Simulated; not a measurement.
Molecular dynamics of Si12GeO24

Input file:

```yaml
accuracy: low
crystal:
  lattice:
    - [-2.4605, 4.261711, 5.4163]
    - [4.921, 0.0, 5.4163]
    - [4.921, 8.523422, 0.0]
  atoms:
    - { symbol: Si, position: [0.15096573, 0.65009113, 0.91069716] }
    - { symbol: Si, position: [0.30901922, 0.84460622, 0.08628019] }
    - { symbol: Si, position: [0.2545386, 0.24732478, 0.13106194] }
    - { symbol: O, position: [0.27633947, 0.43059819, 0.98132994] }
    - { symbol: O, position: [0.20315165, 0.0734999, 0.09135807] }
    - { symbol: O, position: [0.74282387, 0.28934744, 0.21002721] }
    - { symbol: O, position: [0.45613185, 0.1670477, 0.18724552] }
    - { symbol: O, position: [0.06935701, 0.32148014, 0.26127209] }
    - { symbol: O, position: [0.79261667, 0.15641804, 0.9749164] }
    - { symbol: Si, position: [0.16281532, 0.66995051, 0.41887295] }
    - { symbol: Si, position: [0.30312075, 0.86435163, 0.58408846] }
    - { symbol: Si, position: [0.25794153, 0.26160224, 0.62737774] }
    - { symbol: O, position: [0.29392388, 0.45670156, 0.49498978] }
    - { symbol: O, position: [0.20715617, 0.10913771, 0.56655805] }
    - { symbol: O, position: [0.73435672, 0.34361338, 0.7031728] }
    - { symbol: O, position: [0.46388888, 0.16369322, 0.69370834] }
    - { symbol: O, position: [0.07859251, 0.31191017, 0.76857633] }
    - { symbol: O, position: [0.7939806, 0.16908004, 0.48405862] }
    - { symbol: Si, position: [0.69630873, 0.13005592, 0.15213511] }
    - { symbol: Si, position: [0.83269751, 0.33108501, 0.32257306] }
    - { symbol: Si, position: [0.74983348, 0.73531776, 0.38325781] }
    - { symbol: O, position: [0.80211456, 0.90697142, 0.23133065] }
    - { symbol: O, position: [0.71981895, 0.54970821, 0.34716133] }
    - { symbol: O, position: [0.20126268, 0.84521966, 0.46085837] }
    - { symbol: O, position: [0.92701602, 0.66694287, 0.46864672] }
    - { symbol: O, position: [0.5415503, 0.82561306, 0.48661959] }
    - { symbol: O, position: [0.23559206, 0.68840065, 0.2399385] }
    - { symbol: Si, position: [0.70941891, 0.16019079, 0.65898369] }
    - { symbol: Si, position: [0.83878888, 0.33767508, 0.82950221] }
    - { symbol: Si, position: [0.72745368, 0.76496792, 0.89735567] }
    - { symbol: O, position: [0.81397019, 0.95596459, 0.76147263] }
    - { symbol: O, position: [0.743191, 0.54263442, 0.87690905] }
    - { symbol: O, position: [0.24447715, 0.80776213, 0.95000846] }
    - { symbol: O, position: [0.91638213, 0.68675656, 0.98078266] }
    - { symbol: O, position: [0.54744015, 0.81658018, 0.04671015] }
    - { symbol: O, position: [0.20383008, 0.68942974, 0.730704] }
    - { symbol: Ge, position: [0.4814674, 0.85042753, 0.75731835] }
basis:
  ecutwfc: 250.0
kpoints:
  mp_grid: { grid: [1, 1, 1] }
hamiltonian:
  xc: pbesol
  pseudopotentials: { kind: paw, paw: { folder: soft_1 } }
scf:
  occupations: { method: fermi_dirac, width: 0.05 }
  lower_state_search: "off"
  max_iter: 70
md:
  timestep: 1
  n_steps: 200
  ensemble: nvt_langevin
  temperature: 1500.0
  initial_velocities: maxwell_boltzmann
  seed: 643923
  friction: 0.01
```

Command:

```bash
$ dft run input.yaml --threads 1 --pin off --max-ram 3072MiB --backend cpu --events-out ev --progress --plain --runs-dir out
```

It starts from a partly relaxed structure (largest force component 0.07 eV/Å).

Output, in part (step lines):

```
md step     0: t =     0.00 fs  T =  1459.5 K  F+E_penalty+E_count = -25170.50776856 eV  E_kin = 6.980040 eV  (11 SCF iters)
md step     1: t =     1.00 fs  T =  1453.7 K  F+E_penalty+E_count = -25170.42916162 eV  E_kin = 6.952390 eV  (8 SCF iters)
md step     2: t =     2.00 fs  T =  1356.0 K  F+E_penalty+E_count = -25170.18193316 eV  E_kin = 6.485061 eV  (8 SCF iters)
md step     3: t =     3.00 fs  T =  1186.7 K  F+E_penalty+E_count = -25169.79612212 eV  E_kin = 5.675774 eV  (8 SCF iters)
md step     4: t =     4.00 fs  T =  1117.7 K  F+E_penalty+E_count = -25169.32425425 eV  E_kin = 5.345432 eV  (8 SCF iters)
md step     5: t =     5.00 fs  T =  1039.0 K  F+E_penalty+E_count = -25168.81784709 eV  E_kin = 4.969201 eV  (7 SCF iters)
md step     6: t =     6.00 fs  T =   911.7 K  F+E_penalty+E_count = -25168.32069951 eV  E_kin = 4.360445 eV  (6 SCF iters)
md step     7: t =     7.00 fs  T =   832.9 K  F+E_penalty+E_count = -25167.88731713 eV  E_kin = 3.983531 eV  (6 SCF iters)
[... lines left out ...]
```

The steps, from the saved trajectory:

```tsv
time (fs)	T (K)	potential energy less start (eV)
0.0	1459	0.000
6.0	912	2.187
12.0	774	3.197
18.0	659	3.885
24.0	577	4.641
30.0	884	3.608
36.0	961	3.719
42.0	977	3.930
48.0	1284	3.321
54.0	941	4.739
60.0	964	5.037
66.0	1048	5.122
72.0	1059	5.023
78.0	1151	5.555
84.0	1163	5.545
90.0	1137	5.449
96.0	1182	6.051
102.0	1136	5.667
108.0	1431	4.650
114.0	1198	6.015
120.0	1401	5.555
126.0	1510	4.984
132.0	1122	6.443
138.0	1181	6.325
144.0	1111	6.430
150.0	1217	6.532
156.0	1251	6.062
162.0	1246	5.651
168.0	1134	6.193
174.0	1334	5.254
180.0	1162	6.021
186.0	1226	6.321
192.0	1487	5.748
198.0	1528	6.483
```

The run went to its last step. The mean temperature of the second half is 15 % below the set value. A run of 0.2 ps of so small a system gives no equilibrium averages. The plane-wave cutoff is below what these datasets need, so energies and pressures aren't converged. Limits of this set-up: coarse k mesh, PAW files made for another functional, low accuracy level.

Mean squared displacements from the first frame to the last, about the centre of mass: Si 0.05 Å², O 0.14 Å², Ge 0.08 Å².

Last frame:

```xyz
37
Lattice="-2.4605 4.2617 5.4163 4.9210 0.0000 5.4163 4.9210 8.5234 0.0000" Properties=species:S:1:pos:R:3
Si 7.428 8.128 4.214
Si 4.036 1.840 6.088
Si 1.255 1.911 2.600
O 6.320 9.272 3.970
O 0.378 1.333 1.514
O 1.069 4.750 5.324
O 0.567 3.184 3.221
O 2.667 2.429 1.700
O 3.832 11.720 5.262
Si 5.646 4.109 4.512
Si 6.694 6.114 6.320
Si 4.108 6.370 3.058
O 4.533 5.271 4.292
O 3.046 5.657 2.023
O 3.240 8.984 6.246
O 3.885 7.820 3.644
O 5.401 6.830 2.235
O 1.550 7.313 5.143
Si -0.106 4.153 4.266
Si 1.340 6.120 6.194
Si 3.931 6.291 7.980
O 3.850 5.199 9.055
O 2.720 5.768 7.093
O 6.648 4.543 5.799
O 3.791 7.826 8.606
O 5.117 6.389 6.916
O 4.541 2.736 4.904
Si 2.514 8.540 4.631
Si 3.791 10.582 6.369
Si 6.640 10.787 7.826
O 6.815 9.874 9.357
O 5.409 10.274 6.971
O 8.476 8.817 5.455
O 5.956 12.135 8.514
O 3.071 2.860 6.955
O 6.892 6.659 4.703
Ge 6.959 8.604 7.009
```

The run took 7.9 min on 1 thread of Arm Neoverse V1, on a shared host, peak memory 0.39 GiB.
